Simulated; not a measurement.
# The first electron to leave Bi⁹⁺

Bi⁹⁺ stands in [Xe] 4f14 5d6. From which sub-shell is an electron easiest to take? Each removal is a run of its own. The parent's configuration is the lowest that an earlier search found at this level.

Method: scalar-relativistic Kohn-Sham, BLYP, spin-polarised, spherical densities, finite nucleus; open shells are filled with parallel spins first. Code: a radial shooting solver on a logarithmic mesh, Libxc functionals.

1 further run of the same task is left out (set aside as unsound or not needed).

## Step 1: What is computed

```
element            : bismuth (Z = 83)
charge             : +9
electrons          : 74
configuration      : [Xe] 4f14 5d6
nuclear rms radius : 5.5211 fm
```

Outer shells as boxes (Hund's rule):

Bi⁹⁺
```
[Xe] core
4f [↑↓][↑↓][↑↓][↑↓][↑↓][↑↓][↑↓]
5d [↑↓][↑ ][↑ ][↑ ][↑ ]
```

In the logs a row gives level, spin channel, occupation and eigenvalue; Etot, Ekin, Encl (electron-nucleus), Eh (Hartree) and Exc are energies, all in hartree; err is the last residual, it the number of iterations.

## Step 2: The parent, Bi⁹⁺

From an earlier run at this level the parent has E = -21502.875706 hartree and these outer levels (eV):

```tsv
level	occupation	energy (eV)
5s up	1	-295.21
4f up	7	-293.29
4f down	7	-292.54
5s down	1	-292.02
5p up	3	-231.24
5p down	3	-227.52
5d up	5	-156.62
5d down	1	-152.69
```

## Step 3: Remove 5d: [Xe] 4f14 5d5

Input:

```text
Z 83
configuration [Xe] 4f14 5d5
relativity scalar-relativistic
functional b88,lyp
spin polarised
nucleus finite rms 5.5211 fm
c 137.035999084
```

What it wrote:

```text
1s      1   1.0000       -3336.60450386
2s      1   1.0000        -604.63615172
2p      1   3.0000        -518.35550131
3s      1   1.0000        -150.56808202
3p      1   3.0000        -125.90463425
3d      1   5.0000        -101.08265797
4s      1   1.0000         -39.20500682
4p      1   3.0000         -31.11233754
4d      1   5.0000         -21.84992073
4f      1   7.0000         -11.64511008
5s      1   1.0000         -11.67593552
5p      1   3.0000          -9.30259679
5d      1   5.0000          -6.51345125
1s      2   1.0000       -3336.60440810
2s      2   1.0000        -604.60873726
2p      2   3.0000        -518.33273094
3s      2   1.0000        -150.55681608
3p      2   3.0000        -125.89218734
3d      2   5.0000        -101.06225485
4s      2   1.0000         -39.17817079
4p      2   3.0000         -31.08697125
4d      2   5.0000         -21.82021650
4f      2   7.0000         -11.60851655
5s      2   1.0000         -11.52045361
5p      2   3.0000          -9.12286091
5d      2   0.0000          -6.32582905
Etot -21496.911586536477
Ekin 24368.841464336678
Encl -53275.247502639046
Eh 7799.316793451112
Exc -389.8223416852186
err 5.339127294590529e-09
it 15
```

E − E(parent) = 162.29 eV.

## Step 4: Remove 5p: [Kr] 4d10 4f14 5s2 5p5 5d6

Input:

```text
Z 83
configuration [Kr] 4d10 4f14 5s2 5p5 5d6
relativity scalar-relativistic
functional b88,lyp
spin polarised
nucleus finite rms 5.5211 fm
c 137.035999084
```

What it wrote:

```text
1s      1   1.0000       -3336.75579198
2s      1   1.0000        -604.74616691
2p      1   3.0000        -518.46920053
3s      1   1.0000        -150.67462219
3p      1   3.0000        -126.01161144
3d      1   5.0000        -101.18703218
4s      1   1.0000         -39.30991205
4p      1   3.0000         -31.21703441
4d      1   5.0000         -21.95339884
4f      1   7.0000         -11.74708457
5s      1   1.0000         -11.75170018
5p      1   3.0000          -9.36693466
5d      1   5.0000          -6.56110173
1s      2   1.0000       -3336.74882350
2s      2   1.0000        -604.72029381
2p      2   3.0000        -518.44511514
3s      2   1.0000        -150.66109455
3p      2   3.0000        -125.99654939
3d      2   5.0000        -101.16559053
4s      2   1.0000         -39.28005369
4p      2   3.0000         -31.18806052
4d      2   5.0000         -21.91968046
4f      2   7.0000         -11.70557422
5s      2   1.0000         -11.58413548
5p      2   2.0000          -9.17983203
5d      2   1.0000          -6.37252743
Etot -21494.113330363885
Ekin 24365.56019918766
Encl -53262.2517258786
Eh 7792.210298955388
Exc -389.63210262833434
err 4.888530180868484e-09
it 15
```

E − E(parent) = 238.44 eV.

## Step 5: Remove 5s: [Kr] 4d10 4f14 5s1 5p6 5d6

Input:

```text
Z 83
configuration [Kr] 4d10 4f14 5s1 5p6 5d6
relativity scalar-relativistic
functional b88,lyp
spin polarised
nucleus finite rms 5.5211 fm
c 137.035999084
```

What it wrote:

```text
1s      1   1.0000       -3336.83191833
2s      1   1.0000        -604.81972925
2p      1   3.0000        -518.54048172
3s      1   1.0000        -150.74875078
3p      1   3.0000        -126.08526926
3d      1   5.0000        -101.26094913
4s      1   1.0000         -39.38337779
4p      1   3.0000         -31.29006607
4d      1   5.0000         -22.02582913
4f      1   7.0000         -11.81791175
5s      1   1.0000         -11.79501728
5p      1   3.0000          -9.40113367
5d      1   5.0000          -6.58406470
1s      2   1.0000       -3336.82230099
2s      2   1.0000        -604.79139076
2p      2   3.0000        -518.51605578
3s      2   1.0000        -150.73348961
3p      2   3.0000        -126.06897429
3d      2   5.0000        -101.23824184
4s      2   1.0000         -39.35111988
4p      2   3.0000         -31.25798819
4d      2   5.0000         -21.98785427
4f      2   7.0000         -11.77156508
5s      2   0.0000         -11.62248716
5p      2   3.0000          -9.21414824
5d      2   1.0000          -6.40052464
Etot -21491.707400112165
Ekin 24361.696324686436
Encl -53251.39616306184
Eh 7787.506776659169
Exc -389.5143383959296
err 4.818203086539454e-09
it 15
```

E − E(parent) = 303.91 eV.

## Step 6: Remove 4f: [Xe] 4f13 5d6

Input:

```text
Z 83
configuration [Xe] 4f13 5d6
relativity scalar-relativistic
functional b88,lyp
spin polarised
nucleus finite rms 5.5211 fm
c 137.035999084
```

What it wrote:

```text
1s      1   1.0000       -3337.21269845
2s      1   1.0000        -605.29350512
2p      1   3.0000        -519.00630884
3s      1   1.0000        -151.32894123
3p      1   3.0000        -126.66403248
3d      1   5.0000        -101.83154810
4s      1   1.0000         -39.84859349
4p      1   3.0000         -31.72601098
4d      1   5.0000         -22.44063048
4f      1   7.0000         -12.23380981
5s      1   1.0000         -11.89694237
5p      1   3.0000          -9.47488531
5d      1   5.0000          -6.63084905
1s      2   1.0000       -3337.21260125
2s      2   1.0000        -605.26936410
2p      2   3.0000        -518.98624943
3s      2   1.0000        -151.28631494
3p      2   3.0000        -126.61951865
3d      2   5.0000        -101.78830662
4s      2   1.0000         -39.77280450
4p      2   3.0000         -31.65420160
4d      2   5.0000         -22.36685646
4f      2   6.0000         -12.15297317
5s      2   1.0000         -11.75672190
5p      2   3.0000          -9.32049318
5d      2   1.0000          -6.47346214
Etot -21491.429996241248
Ekin 24364.044787014554
Encl -53225.572482986994
Eh 7758.83102711216
Exc -388.7333273809677
err 4.534778198486096e-09
it 15
```

E − E(parent) = 311.45 eV.

## Step 7: Results

```tsv
case	final configuration	Δ-SCF (eV)	−ε of the level emptied (eV)
remove 5d	[Xe] 4f14 5d5	162.29	152.69
remove 5p	[Kr] 4d10 4f14 5s2 5p5 5d6	238.44	227.52
remove 5s	[Kr] 4d10 4f14 5s1 5p6 5d6	303.91	292.02
remove 4f	[Xe] 4f13 5d6	311.45	292.54
```

In words: Removal from 5d costs least (162.29 eV), ahead of 5p (238.44 eV). 5d is also the highest occupied level of the parent. NIST lists 161 eV (theoretical), between the same two configurations. Open shells are spherical and high-spin; term and fine-structure splittings are not resolved. Spin-orbit splitting is averaged out at the scalar-relativistic level.

Cost: 5 timed runs behind this took 0.28 to 0.29 s of wall time each (median 0.28 s), on one thread (processor not recorded).
